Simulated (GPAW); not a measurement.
# VOs (Pm-3m) in GPAW: convergence with bands over the usual count

Aim: find how far bands over the usual count must go before the results for VOs settle, at PBEsol. This setting moves, with any that are tied to it; all else stays.

Program: GPAW 26.7.0. These are calculated values, not measurements. Logs are shortened: lines on timing, memory, paths and dates and some standing lists are left out, and cuts for length are marked. The log counts tension as positive stress, the text compression.

## (1) Starting point

Symmetry: Pm-3m, No. 221, cubic system. The conventional cell has a = 3.017 Å, b = 3.017 Å, c = 3.017 Å, α = 90.00°, β = 90.00°, γ = 90.00°. Os (site symmetry m-3m) has 8 V at 2.61 Å as nearest neighbours. V (site symmetry m-3m) has 8 Os at 2.61 Å as nearest neighbours.

The cell comes from a database or a generator and needn't be the stable form of this composition.

## (2) With bands over the usual count 0.72

File run.py:

```python
from ase.dft.bandgap import bandgap
from ase.io import read, write
from ase.units import GPa
from gpaw import GPAW, PW, setup_paths

setup_paths.insert(0, '.')

atoms = read('POSCAR')
atoms.set_initial_magnetic_moments([1.0, 2.0])

calc = GPAW(mode=PW(600),
            xc='PBEsol',
            kpts={'size': (7, 7, 7), 'gamma': True},
            occupations={'name': 'fermi-dirac', 'width': 0.05},
            nbands=19,
            convergence={'density': 1e-05, 'energy': 1e-05},
            maxiter=100,
            txt='gpaw.txt')
atoms.calc = calc
energy = atoms.get_potential_energy()
forces = atoms.get_forces()
stress = atoms.get_stress()
calc.write('gs.gpw')
write('result.traj', atoms)
print(f'Energy: {energy:.6f} eV')
print('Forces (eV/A):')
print(forces.round(4))
print('Stress (GPa):', (stress / GPa).round(3))
print('Moments:', calc.get_magnetic_moments().round(3))
print('Fermi level:', round(calc.get_fermi_level(), 4), 'eV')
print(f'Gap: {bandgap(calc)[0]:.4f} eV, direct: {bandgap(calc, direct=True)[0]:.4f} eV')
```

File POSCAR:

```
VOs
1.0
    3.0165735900      0.0000000000      0.0000000000
    0.0000000000      3.0165735900      0.0000000000
    0.0000000000      0.0000000000      3.0165735900
Os V
1 1
Direct
    0.5000000000      0.5000000000      0.5000000000
    0.0000000000      0.0000000000      0.0000000000
```

Potentials or basis: PAW data sets generated in the run's folder for this functional, pw.

Run with:

```
$ gpaw-setup -f PBEsol Os V
$ OMP_NUM_THREADS=1 python run.py
```

gpaw.txt:

```text
__  _  _
 | _ |_)|_||  |
 |__||  | ||/\| - 26.7.0

Input parameters:
  mode=PW(ecut=600.0),
  convergence={'density': 1e-05, 'energy': 1e-05},
  kpts=MonkhorstPack(size=(7, 7, 7), gamma=True),
  maxiter=100,
  nbands=19,
  occupations=Occupations(name='fermi-dirac', width=0.05),
  xc=XC(name='PBEsol')

Diagonalizing LCAO Hamiltonian
Converting LCAO to pw mode
   .------.
  /|      |
 * |      |
 | |  Os  |
 | .------.
 |/      /
 V------*

Atoms  # Å, Bohr magnetons
|   | symbol |        x |        y |        z |    initial magnetic moments |
|---|--------|----------|----------|----------|-----------------------------|
| 0 |     Os | 1.508287 | 1.508287 | 1.508287 | ( 0.0000,  0.0000,  1.0000) |
| 1 |      V | 0.000000 | 0.000000 | 0.000000 | ( 0.0000,  0.0000,  2.0000) |

Unit cell  # Å
| periodic |        x |        y |        z |  lengths |    angles |
|----------|----------|----------|----------|----------|-----------|
|      yes | 3.016574 | 0.000000 | 0.000000 | 3.016574 | 90.000000 |
|      yes | 0.000000 | 3.016574 | 0.000000 | 3.016574 | 90.000000 |
|      yes | 0.000000 | 0.000000 | 3.016574 | 3.016574 | 90.000000 |

Number of symmetries: 48
Symmetry operations  # r_c * U_cc + t_c -> r_c
|    | kind |            matrix            |
|----|------|------------------------------|
|  0 |  E   |  1, 0, 0,  0, 1, 0,  0, 0, 1 |
|  1 |  σ   |  1, 0, 0,  0, 1, 0,  0, 0,-1 |
|  2 |  σ   |  1, 0, 0,  0, 0, 1,  0, 1, 0 |
|  3 |  C4  |  1, 0, 0,  0, 0, 1,  0,-1, 0 |
|  4 |  C4  |  1, 0, 0,  0, 0,-1,  0, 1, 0 |
|  5 |  σ   |  1, 0, 0,  0, 0,-1,  0,-1, 0 |
|  6 |  σ   |  1, 0, 0,  0,-1, 0,  0, 0, 1 |
|  7 |  C2  |  1, 0, 0,  0,-1, 0,  0, 0,-1 |
|  8 |  σ   |  0, 1, 0,  1, 0, 0,  0, 0, 1 |
|  9 |  C2  |  0, 1, 0,  1, 0, 0,  0, 0,-1 |
| 10 |  C3  |  0, 1, 0,  0, 0, 1,  1, 0, 0 |
| 11 |  S6  |  0, 1, 0,  0, 0, 1, -1, 0, 0 |
| 12 |  S6  |  0, 1, 0,  0, 0,-1,  1, 0, 0 |
| 13 |  C3  |  0, 1, 0,  0, 0,-1, -1, 0, 0 |
| 14 |  C4  |  0, 1, 0, -1, 0, 0,  0, 0, 1 |
| 15 |  S4  |  0, 1, 0, -1, 0, 0,  0, 0,-1 |
| 16 |  C3  |  0, 0, 1,  1, 0, 0,  0, 1, 0 |
| 17 |  S6  |  0, 0, 1,  1, 0, 0,  0,-1, 0 |
| 18 |  σ   |  0, 0, 1,  0, 1, 0,  1, 0, 0 |
| 19 |  C4  |  0, 0, 1,  0, 1, 0, -1, 0, 0 |
| 20 |  C2  |  0, 0, 1,  0,-1, 0,  1, 0, 0 |
| 21 |  S4  |  0, 0, 1,  0,-1, 0, -1, 0, 0 |
| 22 |  S6  |  0, 0, 1, -1, 0, 0,  0, 1, 0 |
| 23 |  C3  |  0, 0, 1, -1, 0, 0,  0,-1, 0 |
| 24 |  S6  |  0, 0,-1,  1, 0, 0,  0, 1, 0 |
| 25 |  C3  |  0, 0,-1,  1, 0, 0,  0,-1, 0 |
| 26 |  C4  |  0, 0,-1,  0, 1, 0,  1, 0, 0 |
| 27 |  σ   |  0, 0,-1,  0, 1, 0, -1, 0, 0 |
| 28 |  S4  |  0, 0,-1,  0,-1, 0,  1, 0, 0 |
| 29 |  C2  |  0, 0,-1,  0,-1, 0, -1, 0, 0 |
| 30 |  C3  |  0, 0,-1, -1, 0, 0,  0, 1, 0 |
| 31 |  S6  |  0, 0,-1, -1, 0, 0,  0,-1, 0 |
| 32 |  C4  |  0,-1, 0,  1, 0, 0,  0, 0, 1 |
| 33 |  S4  |  0,-1, 0,  1, 0, 0,  0, 0,-1 |
| 34 |  S6  |  0,-1, 0,  0, 0, 1,  1, 0, 0 |
| 35 |  C3  |  0,-1, 0,  0, 0, 1, -1, 0, 0 |
| 36 |  C3  |  0,-1, 0,  0, 0,-1,  1, 0, 0 |
| 37 |  S6  |  0,-1, 0,  0, 0,-1, -1, 0, 0 |
| 38 |  σ   |  0,-1, 0, -1, 0, 0,  0, 0, 1 |
| 39 |  C2  |  0,-1, 0, -1, 0, 0,  0, 0,-1 |
| 40 |  σ   | -1, 0, 0,  0, 1, 0,  0, 0, 1 |
| 41 |  C2  | -1, 0, 0,  0, 1, 0,  0, 0,-1 |
| 42 |  C2  | -1, 0, 0,  0, 0, 1,  0, 1, 0 |
| 43 |  S4  | -1, 0, 0,  0, 0, 1,  0,-1, 0 |
| 44 |  S4  | -1, 0, 0,  0, 0,-1,  0, 1, 0 |
| 45 |  C2  | -1, 0, 0,  0, 0,-1,  0,-1, 0 |
| 46 |  C2  | -1, 0, 0,  0,-1, 0,  0, 0, 1 |
| 47 |  i   | -1, 0, 0,  0,-1, 0,  0, 0,-1 |

BZ-sampling:
  Number of BZ points: 343
  Number of IBZ points: 20

  Monkhorst-Pack size: [7, 7, 7]
  Monkhorst-Pack shift: [0, 0, 0]

K-points  # in reciprocal-cell coordinates
|     |                                coordinates |     weight |
|-----|--------------------------------------------|------------|
|   0 | (  0.00000000,   0.00000000,   0.00000000) | 0.00291545 |
|   1 | (  0.14285714,   0.00000000,   0.00000000) | 0.01749271 |
|   2 | (  0.14285714,   0.14285714,   0.00000000) | 0.03498542 |
|   3 | (  0.14285714,   0.14285714,   0.14285714) | 0.02332362 |
|   4 | (  0.28571429,   0.00000000,   0.00000000) | 0.01749271 |
|   5 | (  0.28571429,   0.14285714,   0.00000000) | 0.06997085 |
|   6 | (  0.28571429,   0.14285714,   0.14285714) | 0.06997085 |
|   7 | (  0.28571429,   0.28571429,   0.00000000) | 0.03498542 |
|   8 | (  0.28571429,   0.28571429,   0.14285714) | 0.06997085 |
|   9 | (  0.28571429,   0.28571429,   0.28571429) | 0.02332362 |
| ... |                                            |            |
|  19 | (  0.42857143,   0.42857143,   0.42857143) | 0.02332362 |

Plane wave coefficients: 934
Cutoff: 600.0 eV

Spin-components: 2 (collinear spins)
Bands:           19
Projectors:      12
Spin-degeneracy: 1
Datatype:        complex128

Parallelization:
  kpt:    1
  domain: 1
  band:   1

Density:
  Valence electrons: 27.0
  Components: 2
  Grid points: [18 18 18]
  Charge: 0.0  # |e|

Potential:
  Grid points: [18 18 18]

species:
  Os:
    name:    Osmium
    Z:       76.0
    valence: 14
    core:    62
    charge:  0.0  # [|e|]
    compensation charges:
      type: gauss
      rc: 0.39  # [Å]
      lmax: 2
    cutoffs:
      filter: 2.36  # [Å]
      core: 2.55  # [Å]
    projectors
    | kind |    occ | energy [eV] | rcut [Å] |
    |------|--------|-------------|----------|
    |   6s |  2.000 |      -6.166 |    1.349 |
    |   5p |  6.000 |     -50.900 |    1.397 |
    |   6p |  0.000 |      -1.241 |    1.397 |
    |   5d |  6.000 |      -6.304 |    1.244 |
    |    s |        |      21.045 |    1.349 |
    |    d |        |      20.907 |    1.244 |

    Using partial waves for Os as LCAO basis

  V:
    name:    Vanadium
    Z:       23.0
    valence: 13
    core:    10
    charge:  0.0  # [|e|]
    compensation charges:
      type: gauss
      rc: 0.37  # [Å]
      lmax: 2
    cutoffs:
      filter: 2.14  # [Å]
      core: 0.96  # [Å]
    projectors
    | kind |    occ | energy [eV] | rcut [Å] |
    |------|--------|-------------|----------|
    |   3s |  2.000 |     -70.022 |    1.254 |
    |   4s |  2.000 |      -4.715 |    1.254 |
    |   3p |  6.000 |     -43.949 |    1.281 |
    |   4p |  0.000 |      -1.426 |    1.281 |
    |   3d |  3.000 |      -5.183 |    1.169 |
    |    d |        |      22.028 |    1.169 |

    Using partial waves for V as LCAO basis

Reference energy: -494582.464815  # eV

eigensolver:
  PPCG
  Converge bands: occupied
  niter=2

density mixing:
  MSR1-Mixer
  Pratt-step length: 0.05
  Maximum mixing coefficient: 0.75
  Old densities: 10
  SVD Regularization: 0.005
  Good broyden scale: 1.0
  Trust region scale: 1.0
  Backstep threshold: 4.0
  History deletion threshold: 6.0
  Fourier metric: weight=20.0, sigma=0.015

occupation numbers:
  Fermi-Dirac:
    width: 0.0500  # eV

poisson solver:
  ecut: 4800.0  # eV

xc functional:
  name: PBEsol with 2 nearest neighbor stencil

convergence criteria:
- Maximum integral of absolute [dens]ity change: 1e-05 electrons / valence electron
- Maximum [total energy] change in last 3 cyles: 1e-05 eV / valence electron
- Maximum integral of absolute [eigenst]ate change: 4e-08 eV^2 / valence electron
maximum number of iterations: 100

SCF iterations
|iter     | |      energy | eigst |  dens |  magmom |
|---------|-|-------------|-------|-------|---------|
|iter:   1| |  -21.857983 | +0.52 |       |  +3.0056|
|iter:   2| |  -21.770743 | -1.57 | -0.86 |  +2.8997|
|iter:   3| |  -21.943544 | -0.91 | -0.89 |  +1.4494|
|iter:   4| |  -22.893633 | -0.72 | -1.15 |  +1.4070|
|iter:   5| |  -21.659233 | -1.11 | -0.89 |  +1.2128|
|iter:   6| |  -21.687344 | -2.43 | -1.56 |  +0.6910|
|iter:   7| |  -21.697338 | -3.18 | -1.99 |  +0.3377|
|iter:   8| |  -21.701413 | -3.34 | -2.07 |  +0.3213|
|iter:   9| |  -21.704712 | -3.43 | -2.42 |  +0.1965|
|iter:  10| |  -21.705149 | -3.87 | -2.81 |  +0.1146|
|iter:  11| |  -21.705225 | -4.28 | -3.14 |  +0.0695|
|iter:  12| |  -21.705230c| -5.05 | -3.51 |  +0.0464|
|iter:  13| |  -21.705224c| -4.97 | -3.77 |  +0.0195|
|iter:  14| |  -21.705223c| -5.53 | -4.08 |  +0.0059|
|iter:  15| |  -21.705225c| -6.10 | -4.36 |  -0.0014|
|iter:  16| |  -21.705226c| -7.53c| -5.15c|  -0.0003|

Converged in 16 steps
Energy contributions relative to reference atoms: (reference = -494582.464815)

Energy contributions:
  Kinetic:          -4.446284
  Coulomb:           1.597651
  Zero:             -0.039131
  External:          0.000000
  Xc:              -18.807905
  Entropy:          -0.019114
  Spinorbit:         0.000000
  ----------------------------
  Free energy:     -21.714783
  Extrapolated:    -21.705226

dipole moment: (-7.369047, -7.369047, -7.369047)  # |e|*Ang

Total magnetic moment: (0.000000, 0.000000, -0.000323)

Local magnetic moments
|        x |        y |         z |
|----------|----------|-----------|
| 0.000000 | 0.000000 |  0.000030 |  # Os   0
| 0.000000 | 0.000000 | -0.000324 |  # V    1

Fermi level: 13.064
Eigenvalues  # (at kpt = [0.000, 0.000, 0.000])
| band index |      eig [eV] | occ [0-1] |      eig [eV] | occ [0-1] |
|------------|---------------|-----------|---------------|-----------|
|          0 |       -51.530 |     1.000 |       -51.530 |     1.000 |
|        ... |               |           |               |           |
|          5 |       -25.403 |     1.000 |       -25.403 |     1.000 |
|          6 |       -25.403 |     1.000 |       -25.403 |     1.000 |
|          7 |         3.676 |     1.000 |         3.676 |     1.000 |
|          8 |         7.011 |     1.000 |         7.011 |     1.000 |
|          9 |         7.011 |     1.000 |         7.011 |     1.000 |
|         10 |        11.045 |     1.000 |        11.045 |     1.000 |
|         11 |        11.045 |     1.000 |        11.045 |     1.000 |
|         12 |        11.045 |     1.000 |        11.045 |     1.000 |
|         13 |        13.883 |     0.000 |        13.883 |     0.000 |
|         14 |        13.883 |     0.000 |        13.883 |     0.000 |
|         15 |        15.673 |     0.000 |        15.673 |     0.000 |
|         16 |        15.673 |     0.000 |        15.673 |     0.000 |
|         17 |        15.673 |     0.000 |        15.673 |     0.000 |
|         18 |        21.693 |     0.000 |        21.692 |     0.000 |

No gap
No difference between direct/indirect transitions

Forces  # eV/Ang
|        x |        y |        z |
|----------|----------|----------|
| -0.00000 | -0.00000 | -0.00000 |  # Os   0
| -0.00000 |  0.00000 | -0.00000 |  # V    1

Stress tensor  # eV/Ang^3
|        x |        y |        z |
|----------|----------|----------|
| 0.049938 | 0.000000 | 0.000000 |
| 0.000000 | 0.049938 | 0.000000 |
| 0.000000 | 0.000000 | 0.049938 |

# Writing to gs.gpw (mode='')
```

Wall time 25 s (1 thread of Arm Neoverse V2, shared host); peak memory 0.16 GiB.

What came out:

```yaml
Free_energy: -21.7148 eV
Pressure: -8.0 GPa
Band_gap_on_the_k_mesh: none (metal or under the smearing width)
Net_moment: 0.00 μB per cell
```

## (3) With bands over the usual count 0.8

run.py, as its differences from that of step 2:

```diff
@@ -14,3 +14,3 @@
             occupations={'name': 'fermi-dirac', 'width': 0.05},
-            nbands=19,
+            nbands=21,
             convergence={'density': 1e-05, 'energy': 1e-05},
```

POSCAR is that of step 2.

Potentials or basis: PAW data sets generated in the run's folder for this functional, pw.

Run with:

```
$ gpaw-setup -f PBEsol Os V
$ OMP_NUM_THREADS=1 python run.py
```

Run time: 27 s. Hardware: 1 thread of Arm Neoverse V2, shared host; peak memory 0.16 GiB.

It converged, with:

```yaml
Free_energy: -21.7148 eV
Pressure: -8.0 GPa
Band_gap_on_the_k_mesh: none (metal or under the smearing width)
Net_moment: 0.00 μB per cell
```

## (4) With bands over the usual count 0.9

run.py, as its differences from that of step 3:

```diff
@@ -14,3 +14,3 @@
             occupations={'name': 'fermi-dirac', 'width': 0.05},
-            nbands=21,
+            nbands=24,
             convergence={'density': 1e-05, 'energy': 1e-05},
```

POSCAR is that of step 3.

Run with:

```
$ gpaw-setup -f PBEsol Os V
$ OMP_NUM_THREADS=1 python run.py
```

It took 29 s on 1 thread of Arm Neoverse V2, shared host; peak memory 0.16 GiB.

Results (log left out):

```
Free energy            : -21.7148 eV
Pressure               : -8.0 GPa
Band gap on the k mesh : none (metal or under the smearing width)
Net moment             : 0.00 μB per cell
```

## (5) With bands over the usual count 1

run.py, as its differences from that of step 4:

```diff
@@ -14,3 +14,3 @@
             occupations={'name': 'fermi-dirac', 'width': 0.05},
-            nbands=24,
+            nbands=26,
             convergence={'density': 1e-05, 'energy': 1e-05},
```

POSCAR is that of step 4.

Run with:

```
$ gpaw-setup -f PBEsol Os V
$ OMP_NUM_THREADS=1 python run.py
```

Wall time 32 s (1 thread of Arm Neoverse V2, shared host); peak memory 0.16 GiB.

Results (log left out):

```yaml
Free_energy: -21.7148 eV
Pressure: -8.0 GPa
Band_gap_on_the_k_mesh: none (metal or under the smearing width)
Net_moment: 0.00 μB per cell
```

## (6) With bands over the usual count 1.3

run.py, as its differences from that of step 5:

```diff
@@ -14,3 +14,3 @@
             occupations={'name': 'fermi-dirac', 'width': 0.05},
-            nbands=26,
+            nbands=34,
             convergence={'density': 1e-05, 'energy': 1e-05},
```

POSCAR is that of step 5.

Potentials or basis: PAW data sets generated in the run's folder for this functional, pw.

Run with:

```
$ gpaw-setup -f PBEsol Os V
$ OMP_NUM_THREADS=1 python run.py
```

Wall time 43 s (1 thread of Arm Neoverse V2, shared host); peak memory 0.16 GiB.

It converged, with:

| Property | Result |
| --- | --- |
| Free energy | -21.7148 eV |
| Pressure | -8.0 GPa |
| Band gap on the k mesh | none (metal or under the smearing width) |
| Net moment | 0.00 μB per cell |

## (7) With bands over the usual count 1.7

run.py, as its differences from that of step 6:

```diff
@@ -14,3 +14,3 @@
             occupations={'name': 'fermi-dirac', 'width': 0.05},
-            nbands=34,
+            nbands=44,
             convergence={'density': 1e-05, 'energy': 1e-05},
```

POSCAR is that of step 6.

Run with:

```
$ gpaw-setup -f PBEsol Os V
$ OMP_NUM_THREADS=1 python run.py
```

It took 53 s on 1 thread of Arm Neoverse V2, shared host; peak memory 0.17 GiB.

The run converged. Its results:

```yaml
Free_energy: -21.7148 eV
Pressure: -8.0 GPa
Band_gap_on_the_k_mesh: none (metal or under the smearing width)
Net_moment: 0.00 μB per cell
```

## (8) With bands over the usual count 2.5

run.py, as its differences from that of step 7:

```diff
@@ -14,3 +14,3 @@
             occupations={'name': 'fermi-dirac', 'width': 0.05},
-            nbands=44,
+            nbands=65,
             convergence={'density': 1e-05, 'energy': 1e-05},
```

POSCAR is that of step 7.

Run with:

```
$ gpaw-setup -f PBEsol Os V
$ OMP_NUM_THREADS=1 python run.py
```

Run time: 100 s. Hardware: 1 thread of Arm Neoverse V2, shared host; peak memory 0.18 GiB.

It converged, with:

| Property | Result |
| --- | --- |
| Free energy | -21.7148 eV |
| Pressure | -8.0 GPa |
| Band gap on the k mesh | none (metal or under the smearing width) |
| Net moment | 0.00 μB per cell |

## (9) The series at a glance

| bands over the usual count | energy less the tightest run, at zero smearing (meV/atom) | SCF cycles | CPU time (s) | peak memory (GiB) |
| --- | --- | --- | --- | --- |
| 0.72 | 0.00 | 16 | 25 | 0.16 |
| 0.8 | 0.00 | 16 | 27 | 0.16 |
| 0.9 | 0.00 | 16 | 29 | 0.16 |
| 1 | 0.00 | 16 | 32 | 0.16 |
| 1.3 | 0.00 | 17 | 43 | 0.16 |
| 1.7 | 0.00 | 17 | 53 | 0.17 |
| 2.5 | 0.00 | 22 | 100 | 0.18 |

Against the tightest run, the energy stays within 1 meV/atom from 0.72 on. The tightest run that finished is the yardstick and may itself not be fully converged.
